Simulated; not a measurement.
# K3LuSi2O7: from the listed structure to its properties, part 2 of 2

This session takes K3LuSi2O7 and sets out to find the equilibrium cell.

DFT r2SCAN, scalar-relativistic, plane waves, PAW. Earlier steps stand in the parts before.

### Step 4. Relaxing cell and atoms

The input, input.yaml:

```yaml
crystal:
  lattice:
    - [5.7204421475, 0.0, 0.0]
    - [-2.8602210738, 4.9540482206, 0.0]
    - [0.0, 0.0, 13.9449695792]
  atoms:
    - { symbol: K, position: [0.0, 0.0, 0.25] }
    - { symbol: K, position: [0.0, 0.0, 0.75] }
    - { symbol: K, position: [0.3333333333, 0.6666666667, 0.0905578792] }
    - { symbol: K, position: [0.6666666667, 0.3333333333, 0.5905578792] }
    - { symbol: K, position: [0.3333333333, 0.6666666667, 0.4094421208] }
    - { symbol: K, position: [0.6666666667, 0.3333333333, 0.9094421208] }
    - { symbol: Lu, position: [0.0, 0.0, 0.0] }
    - { symbol: Lu, position: [0.0, 0.0, 0.5] }
    - { symbol: Si, position: [0.6666666667, 0.3333333333, 0.1314083974] }
    - { symbol: Si, position: [0.3333333333, 0.6666666667, 0.6314083974] }
    - { symbol: Si, position: [0.6666666667, 0.3333333333, 0.3685916026] }
    - { symbol: Si, position: [0.3333333333, 0.6666666667, 0.8685916026] }
    - { symbol: O, position: [0.3562986834, 0.1781493417, 0.0948172376] }
    - { symbol: O, position: [0.1781493417, 0.3562986834, 0.5948172376] }
    - { symbol: O, position: [0.8218506583, 0.1781493417, 0.0948172376] }
    - { symbol: O, position: [0.6437013166, 0.8218506583, 0.5948172376] }
    - { symbol: O, position: [0.8218506583, 0.6437013166, 0.0948172376] }
    - { symbol: O, position: [0.1781493417, 0.8218506583, 0.5948172376] }
    - { symbol: O, position: [0.8218506583, 0.6437013166, 0.4051827624] }
    - { symbol: O, position: [0.6437013166, 0.8218506583, 0.9051827624] }
    - { symbol: O, position: [0.8218506583, 0.1781493417, 0.4051827624] }
    - { symbol: O, position: [0.1781493417, 0.3562986834, 0.9051827624] }
    - { symbol: O, position: [0.3562986834, 0.1781493417, 0.4051827624] }
    - { symbol: O, position: [0.1781493417, 0.8218506583, 0.9051827624] }
    - { symbol: O, position: [0.6666666667, 0.3333333333, 0.25] }
    - { symbol: O, position: [0.3333333333, 0.6666666667, 0.75] }
basis:
  ecutwfc: 500
kpoints:
  mp_grid: { grid: [6, 6, 2] }
hamiltonian:
  xc: r2scan
scf:
  occupations: { method: gaussian, width: 0.02 }
output:
  forces: true
  stress: true
  eigenvalues: true
  write_density: true
  write_potential: true
  elf: true
  volumetric_format: npy
relax:
  adjacent_minimum: "off"
  f_tol: 0.005
  max_steps: 80
  cell: { stress_tol: 0.05 }
```

Started as:

```
> dft run input.yaml --threads 8 --pin off --max-ram 22528MiB --backend cpu --events-out ev --progress --plain --runs-dir out
```

The log of the run:

```text
Warning: RAYON_NUM_THREADS=8 ignored (pool sized by the plan → 8); use --threads N
Engine: dft, aarch64-unknown-linux-gnu
Pseudopotentials: kind: paw
Pseudopotential: K, paw, valence charge 9, recommended cutoff 500 eV (meta_gga), K.paw
Pseudopotential: Lu, paw, valence charge 25, recommended cutoff 500 eV (meta_gga), Lu.paw
Pseudopotential: Si, paw, valence charge 4, recommended cutoff 500 eV (meta_gga), Si.paw
Pseudopotential: O, paw, valence charge 6, recommended cutoff 500 eV (meta_gga), O.paw
Functional definition: r2SCAN
  parameter k0 = 0.174
  parameter k1 = 0.065
  parameter a1 = 4.9479
  exchange = r2scan_x(k0 = k0, k1 = k1, a1 = a1)
  correlation = r2scan_c
Crystal: 26 atoms, lattice volume = 395.191 Å³
Basis set: ecut = 500 eV, 10083 PW (Γ), exchange–correlation on 180×180×432 points (64 copies of the dense FFT grid, shifted against one another)
Bands: 128, of which v1, the nominal top of the filled ones, is band 102 counted from 1 (101 counted from 0)
Symmetry: 24 space group operations
Space group: P63/mmc (ITA 194), of the structure as read, at distance tolerance 7.3e-5 Å
k-points: 14 of 72
Non-local potential: K, projectors of the file, l = 0: 3, l = 1: 2, l = 2: 2
Non-local potential: Lu, projectors of the file, l = 0: 3, l = 1: 2, l = 2: 2, l = 3: 3
Non-local potential: Si, projectors of the file, l = 0: 2, l = 1: 2, l = 2: 2
Non-local potential: O, projectors of the file, l = 0: 2, l = 1: 2, l = 2: 1
PAW form: soft (Blöchl's): semilocal exchange-correlation on the pseudo side does not see the compensation charge
PAW frozen core: K, regenerated for the run's functional (the file was generated under x = pbe(κ = 0.804, μ = 0.2195149727645171), c = pbe(β = 0.06672455060314922))
PAW frozen core: Lu, regenerated for the run's functional (the file was generated under x = pbe(κ = 0.804, μ = 0.2195149727645171), c = pbe(β = 0.06672455060314922))
PAW frozen core: Si, regenerated for the run's functional (the file was generated under x = pbe(κ = 0.804, μ = 0.2195149727645171), c = pbe(β = 0.06672455060314922))
PAW frozen core: O, regenerated for the run's functional (the file was generated under x = pbe(κ = 0.804, μ = 0.2195149727645171), c = pbe(β = 0.06672455060314922))
PAW one-centre angular grid: K, 302 points (default); XC on 160 Gauss nodes
PAW one-centre angular grid: Lu, 974 points (default); XC on 160 Gauss nodes
PAW one-centre angular grid: Si, 302 points (default); XC on 160 Gauss nodes
PAW one-centre angular grid: O, 302 points (default); XC on 160 Gauss nodes
Initial density: superposition of atomic densities (neutral atoms: chi_scale 0, normalization atom), corrected by the library's trained network
Initial wavefunctions: pseudopotential atomic-orbital guess
Functional: x = r2scan, c = r2scan; τ floored in thin density (d = 2e-4 eV/Å³)
SCF iter   1: F=—  HF=-49298.087362 eV  |F-HF|=—  |Δ(HF+E_count)|=         —  Δρ=7.57e-3  dr2=2.26e-1  dr2_τ=1.41e0  ethr=1.77e-3  ⟨swp⟩=6.3  Hψ=7897  notcnv=0  defer=164
preconditioner: auto → Resta (q_TF=auto, 2.444 Å⁻¹)  ε∞=3.5  [insulator: Δε(μ)=4.371 eV  Ē_g=16.298 eV  σ=0.020 eV  W_gap=1.00  n_scr=94 (ndim 8)  ℏωp=25.6 eV  f_vac=0.119  D(μ)=0.00/eV (n_scr^D=0)  ε∞_Penn≈3.5]
SCF iter   2: F=—  HF=-49298.675125 eV  |F-HF|=—  |Δ(HF+E_count)|=   5.88e-1  Δρ=4.77e-3  dr2=5.94e-2  dr2_τ=1.00e-2  ethr=1.11e-4  ⟨swp⟩=3.0  Hψ=3626  notcnv=0  defer=287
SCF iter   3: F=—  HF=-49298.651821 eV  |F-HF|=—  |Δ(HF+E_count)|=   2.33e-2  Δρ=3.05e-3  dr2=2.30e-2  dr2_τ=1.78e-3  ethr=2.91e-5  ⟨swp⟩=2.4  Hψ=3190  notcnv=0  defer=287
SCF iter   4: F=—  HF=-49298.648164 eV  |F-HF|=—  |Δ(HF+E_count)|=   3.66e-3  Δρ=1.01e-3  dr2=4.43e-3  dr2_τ=3.09e-4  ethr=1.13e-5  ⟨swp⟩=2.0  Hψ=2774  notcnv=0  defer=287
SCF iter   5: F=—  HF=-49298.647513 eV  |F-HF|=—  |Δ(HF+E_count)|=   6.50e-4  Δρ=2.32e-4  dr2=2.30e-4  dr2_τ=2.55e-5  ethr=2.17e-6  ⟨swp⟩=2.0  Hψ=2708  notcnv=0  defer=287
SCF iter   6: F=—  HF=-49298.647636 eV  |F-HF|=—  |Δ(HF+E_count)|=   1.23e-4  Δρ=8.99e-5  dr2=5.90e-5  dr2_τ=3.10e-6  ethr=1.13e-7  ⟨swp⟩=2.0  Hψ=2729  notcnv=0  defer=287
SCF iter   7: F=—  HF=-49298.647672 eV  |F-HF|=—  |Δ(HF+E_count)|=   3.50e-5  Δρ=3.40e-5  dr2=7.07e-6  dr2_τ=4.39e-7  ethr=2.89e-8  ⟨swp⟩=2.0  Hψ=2729  notcnv=0  defer=287
SCF iter   8: F=—  HF=-49298.647678 eV  |F-HF|=—  |Δ(HF+E_count)|=   6.31e-6  Δρ=2.13e-5  dr2=1.87e-6  dr2_τ=1.31e-7  ethr=3.47e-9  ⟨swp⟩=2.0  Hψ=2737  notcnv=0  defer=287
SCF iter   9: F=-49298.647678 eV  HF=-49298.647678 eV  |F-HF|=9.94e-8  |Δ(HF+E_count)|=   4.55e-7  Δρ=4.08e-6  dr2=8.45e-8  dr2_τ=3.78e-9  ethr=4.90e-11  ⟨swp⟩=16.5  Hψ=16000  notcnv=0
SCF 1 converged in 9 iterations: F = -49298.647678 eV  dr2 = 8.45e-8
relax step   1: F+E_penalty+E_count = -49298.64767838 eV  Δ(F+E_penalty+E_count) = +0.000e0 eV  max|allowed force component| = 4.993e-2 eV/Å  Δτ_max = 0.0000 Å  P = +0.330 GPa  Ω = 395.191 Å³  (9 SCF iters, dr2 threshold 1.00e-7 eV, accepted)
[... 15 lines left out ...]
relax step   2: F+E_penalty+E_count = -49298.64439641 eV  Δ(F+E_penalty+E_count) = +3.282e-3 eV  max|allowed force component| = 1.389e-1 eV/Å  Δτ_max = 0.0523 Å  P = +0.053 GPa  Ω = 396.610 Å³  energy of the carried Pulay correction = -5.132e-4 eV  (8 SCF iters, dr2 threshold 2.75e-7 eV, rejected (line search))
[... 16 lines left out ...]
relax step   3: F+E_penalty+E_count = -49298.65201196 eV  Δ(F+E_penalty+E_count) = -4.334e-3 eV  max|allowed force component| = 4.207e-2 eV/Å  Δτ_max = 0.0188 Å  P = +0.051 GPa  Ω = 396.373 Å³  energy of the carried Pulay correction = -4.276e-4 eV  (11 SCF iters, accepted)
[... 10 lines left out ...]
relax step   4: F+E_penalty+E_count = -49298.65207522 eV  Δ(F+E_penalty+E_count) = -6.326e-5 eV  max|allowed force component| = 1.453e-2 eV/Å  Δτ_max = 0.0005 Å  P = +0.002 GPa  Ω = 396.498 Å³  energy of the carried Pulay correction = -4.727e-4 eV  (5 SCF iters, dr2 threshold 1.11e-7 eV, accepted)
[... 8 lines left out ...]
relax step   5: F+E_penalty+E_count = -49298.65208406 eV  Δ(F+E_penalty+E_count) = -8.844e-6 eV  max|allowed force component| = 2.211e-3 eV/Å  Δτ_max = 0.0002 Å  P = -0.002 GPa  Ω = 396.499 Å³  energy of the carried Pulay correction = -4.733e-4 eV  (4 SCF iters, dr2 threshold 1.32e-8 eV, accepted)
[... 10 lines left out ...]
relax step   6: F+E_penalty+E_count = -49298.65254568 eV  Δ(F+E_penalty+E_count) = -4.616e-4 eV  max|allowed force component| = 2.245e-3 eV/Å  Δτ_max = 0.0000 Å  P = -0.003 GPa  Ω = 396.499 Å³  stress off target by 3.11e-3 GPa  SCF on the basis re-selected at this cell (its energy is not comparable with the rows above)  (5 SCF iters)
basis re-selected at this cell: Δ(F+E_penalty+E_count) = -4.616e-4 eV, ΔP = -0.001 GPa vs the last step (what re-selecting the basis moved, of the pressure what is left beyond the Pulay correction that the steps carried, after the strain that the cell walked since its last selection, with what the two solves' SCF thresholds leave and, on support functions, any second-order correction that the steps lacked; it is no measure of the basis error at this ecutwfc). This SCF's stress stands 3.11e-3 GPa from its target on what of the cell is left free (relax.cell.stress_tol is 5.00e-2 GPa) and its largest allowed force component is 2.24e-3 eV/Å (relax.f_tol is 5.00e-3 eV/Å): within both
SCF converged after 5 iterations
Free energy (F): -49298.652546 eV
Harris-Foulkes:  -49298.652546 eV  (|F-HF|=4.37e-10)
Internal energy: -49298.652546 eV  (E = F + TS)
E sigma→0 (E₀):  -49298.652546 eV
Fermi energy:    7.397729 eV
--- Per-component energies (eV) ---
  E_band       = -974.315421
  E_kinetic    = 5055.945606
  E_local      = -27587.001656  (includes V_loc(G=0)·N_el)
  E_nonlocal   = 1973.894526
  E_hartree    = 11377.715664
  E_xc         = -2489.455975
  E_vxc        = -3418.235969  (∫ρ·V_xc dr)
  E_paw        = -23819.795602  (= ΣΔE_a)
  E_vpaw       = 38.465412  (= ΣTr[D̂ρ^β])
  E_aug_tail   = 0.014883  (compensation charges beyond the density's cutoff)
  E_vtau       = 207.170124  (kinetic-family band-sum trace: ∫τ·v_τ [+ j·A + Jᵃ·Aᵃ] dr)
  E_ewald      = -13809.395022
  E_core_change = -0.574969  (= ΣΔE_core)
  E_smearing   = -0.000000  (= −TS)
  E_closure    = 0.000000  (closes the sum)
  Σ components = -49298.652546   (vs F -49298.652546, Δ=0.00e0)
--- Forces (eV/Å), atoms counted from 1 ---
  atom   1  K     -0.00000000     0.00000000    -0.00000000
  atom   2  K      0.00000000    -0.00000000     0.00000000
  atom   3  K     -0.00000000     0.00000000    -0.00016419
  atom   4  K      0.00000000    -0.00000000    -0.00016419
  atom   5  K     -0.00000000    -0.00000000     0.00016419
  atom   6  K      0.00000000    -0.00000000     0.00016419
  atom   7  Lu     0.00000000     0.00000000     0.00000000
  atom   8  Lu     0.00000000     0.00000000     0.00000000
  atom   9  Si     0.00000000    -0.00000000     0.00224452
  atom  10  Si    -0.00000000     0.00000000     0.00224452
  atom  11  Si     0.00000000    -0.00000000    -0.00224452
  atom  12  Si    -0.00000000     0.00000000    -0.00224452
  atom  13  O      0.00030369     0.00017534    -0.00078655
  atom  14  O     -0.00000000     0.00035067    -0.00078655
  atom  15  O     -0.00030369     0.00017534    -0.00078655
  atom  16  O     -0.00030369    -0.00017534    -0.00078655
  atom  17  O      0.00000000    -0.00035067    -0.00078655
  atom  18  O      0.00030369    -0.00017534    -0.00078655
  atom  19  O      0.00000000    -0.00035067     0.00078655
  atom  20  O     -0.00030369    -0.00017534     0.00078655
  atom  21  O     -0.00030369     0.00017534     0.00078655
  atom  22  O     -0.00000000     0.00035067     0.00078655
  atom  23  O      0.00030369     0.00017534     0.00078655
  atom  24  O      0.00030369    -0.00017534     0.00078655
  atom  25  O     -0.00000000     0.00000000     0.00000000
  atom  26  O      0.00000000    -0.00000000    -0.00000000
  max |Σ_I F_I| component: 1.23e-17 eV/Å
--- Stress (GPa, compression-positive) ---
       -0.002722       0.000000       0.000000
       -0.000000      -0.002722       0.000000
        0.000000       0.000000      -0.003106
  P = ⅓ Tr σ = -0.0028 GPa (-0.028 kbar)
--- Band table (eV; the first three rows and the last of 14) ---
  k-point 0: bands = ["-49.1286", "-49.1285", "-23.9579", "-23.9555", "-23.9425", "-23.9401", "-23.7591", "-23.7584", "-19.4006", "-19.3980", "-19.3862", "-19.3862", "-19.3861", "-19.3861", "-14.5815", "-14.5294", "-13.4527", "-13.1351", "-12.9664", "-12.6883", "-12.2502", "-12.2502", "-12.2319", "-12.2319", "-12.0086", "-12.0086", "-11.9892", "-11.9892", "-6.9072", "-6.9036", "-6.8165", "-6.7877", "-6.7704", "-6.7704", "-6.7386", "-6.7386", "-6.6986", "-6.6986", "-6.6769", "-6.6769", "-6.5414", "-6.5414", "-6.5308", "-6.5308", "-6.4390", "-6.4271", "-2.6603", "-2.4095", "-0.6153", "0.2196", "0.3619", "0.9094", "0.9332", "0.9332", "1.2860", "1.2860", "1.4182", "1.4182", "1.9671", "1.9671", "2.3899", "2.6918", "2.6918", "2.8861", "2.9254", "2.9254", "2.9723", "3.0283", "3.0283", "3.2123", "3.2123", "3.3724", "3.3724", "3.4025", "3.4090", "3.4090", "3.7809", "3.7812", "3.7884", "3.7884", "3.8666", "3.8674", "3.9179", "3.9179", "4.1591", "4.2667", "4.2667", "4.4416", "4.4866", "4.4866", "4.6539", "4.6539", "4.7112", "4.7112", "4.8780", "4.8780", "5.0688", "5.0688", "5.1584", "5.1649", "5.2944", "5.3017", "9.4937", "10.1950", "12.0440", "12.0440", "12.1449", "12.2899", "12.3064", "12.3064", "12.5806", "12.9073", "12.9073", "13.0020", "13.0020", "13.2420", "13.6378", "13.7387", "13.7387", "13.8132", "13.8132", "14.0652", "14.4587", "14.4587", "14.8848", "14.8848", "15.2104", "15.2104"]
[... 3 lines left out ...]
--- Relaxed structure (5 steps of the walk, 4 accepted, 1 SCFs on fresh bases) ---
  F+E_penalty+E_count = -49298.65254568 eV   max|allowed force component| = 2.245e-3 eV/Å   (the final SCF, on the basis selected at the relaxed cell)
  cell:  # Å, volume = 396.4993 Å³
    - [5.723007389969509, 2.8880435002994223e-11, 0.0]
    - [-2.8615036950097656, 4.9562697857452305, 0.0]
    - [0.0, 0.0, 13.978583940524537]
  atoms:
    - { symbol: K, position: [6.764930884433208e-23, 4.99781663592132e-22, 0.25] }
    - { symbol: K, position: [6.764930884435298e-23, 4.997816635919183e-22, 0.75] }
    - { symbol: K, position: [0.33333333333333337, 0.6666666666666666, 0.0892113631870725] }
    - { symbol: K, position: [0.6666666666666665, 0.3333333333333333, 0.5892113631870726] }
    - { symbol: K, position: [0.33333333333333337, 0.6666666666666666, 0.41078863681292743] }
    - { symbol: K, position: [0.6666666666666665, 0.3333333333333333, 0.9107886368129274] }
    - { symbol: Lu, position: [6.764930884433711e-23, 4.997816635920305e-22, 4.1117059858333327e-22] }
    - { symbol: Lu, position: [6.764930884433608e-23, 4.997816635920277e-22, 0.5] }
    - { symbol: Si, position: [0.6666666666666665, 0.3333333333333333, 0.1317964794504624] }
    - { symbol: Si, position: [0.33333333333333337, 0.6666666666666666, 0.6317964794504624] }
    - { symbol: Si, position: [0.6666666666666665, 0.3333333333333333, 0.3682035205495376] }
    - { symbol: Si, position: [0.33333333333333337, 0.6666666666666666, 0.8682035205495375] }
    - { symbol: O, position: [0.35623500198387525, 0.17811750099193763, 0.09522066051565667] }
    - { symbol: O, position: [0.17811750099193766, 0.3562350019838753, 0.5952206605156567] }
    - { symbol: O, position: [0.8218824990080627, 0.17811750099193763, 0.09522066051565667] }
    - { symbol: O, position: [0.6437649980161246, 0.8218824990080623, 0.5952206605156567] }
    - { symbol: O, position: [0.8218824990080624, 0.6437649980161245, 0.09522066051565667] }
    - { symbol: O, position: [0.17811750099193757, 0.8218824990080621, 0.5952206605156567] }
    - { symbol: O, position: [0.8218824990080624, 0.6437649980161245, 0.40477933948434336] }
    - { symbol: O, position: [0.6437649980161246, 0.8218824990080623, 0.9047793394843433] }
    - { symbol: O, position: [0.8218824990080627, 0.17811750099193763, 0.40477933948434336] }
    - { symbol: O, position: [0.17811750099193766, 0.3562350019838753, 0.9047793394843433] }
    - { symbol: O, position: [0.35623500198387525, 0.17811750099193763, 0.40477933948434336] }
    - { symbol: O, position: [0.17811750099193757, 0.8218824990080621, 0.9047793394843433] }
    - { symbol: O, position: [0.6666666666666665, 0.3333333333333333, 0.25] }
    - { symbol: O, position: [0.33333333333333337, 0.6666666666666666, 0.75] }
```

Wall time 97 s (8 threads of Arm Neoverse V1, shared host); peak memory 3.7 GiB.

Relaxation path:

| step | energy from step 1 (eV/cell) | largest force component (eV/Å) | pressure (GPa) | volume (Å³) |
| --- | --- | --- | --- | --- |
| 1 | 0.0000 | 0.0499 | 0.33 | 395.19 |
| 2 | 0.0033 | 0.1389 | 0.05 | 396.61 |
| 3 | -0.0043 | 0.0421 | 0.05 | 396.37 |
| 4 | -0.0044 | 0.0145 | 0.00 | 396.50 |
| 5 | -0.0044 | 0.0022 | 0.00 | 396.50 |
| 6 | -0.0049 | 0.0022 | 0.00 | 396.50 |

Step 1 is the start. Step 6 repeats the geometry before it on a plane-wave basis chosen anew for that cell, so its energy need not be comparable with the rows above. Step 2 was tried and not accepted.

|  | before | after | change |
| --- | --- | --- | --- |
| a (Å) | 5.720 | 5.723 | 0.0 % |
| b (Å) | 5.720 | 5.723 | 0.0 % |
| c (Å) | 13.945 | 13.979 | +0.2 % |
| volume (Å³/atom) | 15.20 | 15.25 | +0.3 % |
| shortest distance (Å) | 1.620 | 1.621 | +0.1 % |
| space group (0.01 Å) | P6_3/mmc | P6_3/mmc | same |

Forces and stress were held to the start's 24 operations: a distortion of lower symmetry was not tested.

Density in a lattice plane of the grid's cell (edges 5.72 and 13.98 Å, at 0.333 of the third edge), which holds K and Si and O.

Ten even steps from '0' (0.00 e/Å³) to '9' (6.44 e/Å³):
```
0120002300
0691005620
0010001100
0000000000
0000000000
0000000000
0010001100
0691005620
0120002300
0000000000
0000000000
0000110011
0000000000
0000001200
0000006910
0000001200
0000000000
0000110011
0000000000
0000000000
```
Columns run along the first of these edges and rows up along the second, over one cell in 10 and 20 even steps from the bottom left corner. Atoms in the plane (fractional): K at (0.67, 0.59), K at (0.67, 0.91), Si at (0.67, 0.13), Si at (0.67, 0.37), O at (0.18, 0.60), O at (0.18, 0.90), O at (0.67, 0.25).

ELF in the same plane.

Ten even steps from ' ' (0.00) to '@' (0.87):
```
++@@@@##  ++@@@@%%  
%%%%++@@..##@@##@@  
++%%%%**  --@@@@**  
            ....    
                    
            ....    
++%%%%**  --@@@@**  
%%%%++@@..##@@##@@  
++@@@@##  ++@@@@%%  
  ....        ..    
++    --##++::..==##
##..  ++%%%%::..##%%
++    --**++  ..--**
          --@@@@++  
        ..##%%++@@--
          --@@@@++  
++    --**++  ..--**
##..  ++%%%%::..##%%
++    --##++::..==##
  ....        ..    
```
Columns run along the first of these edges and rows up along the second, over one cell in 10 and 20 even steps from the bottom left corner. Atoms in the plane (fractional): K at (0.67, 0.59), K at (0.67, 0.91), Si at (0.67, 0.13), Si at (0.67, 0.37), O at (0.18, 0.60), O at (0.18, 0.90), O at (0.67, 0.25).

Both are smooth fields of the valence electrons: close to the nuclei they are not physical.

Outside the cores ELF peaks at 0.85 in the shell around O, 0.7 Å from O.

### Step 5. Outcome

What follows sums up all 2 parts. Changes of volume or cell count from the first structure of part 1.

| quantity | value |
| --- | --- |
| relaxed cell | a = 5.723 Å, b = 5.723 Å, c = 13.979 Å, α = 90.00°, β = 90.00°, γ = 120.00° |
| space group (0.01 Å) | P6_3/mmc (No. 194) |
| volume | 15.25 Å³/atom |

In words: The relaxed volume is 1.1 % larger than at the start. Spin-orbit coupling is left out, which matters for the bands of Lu.
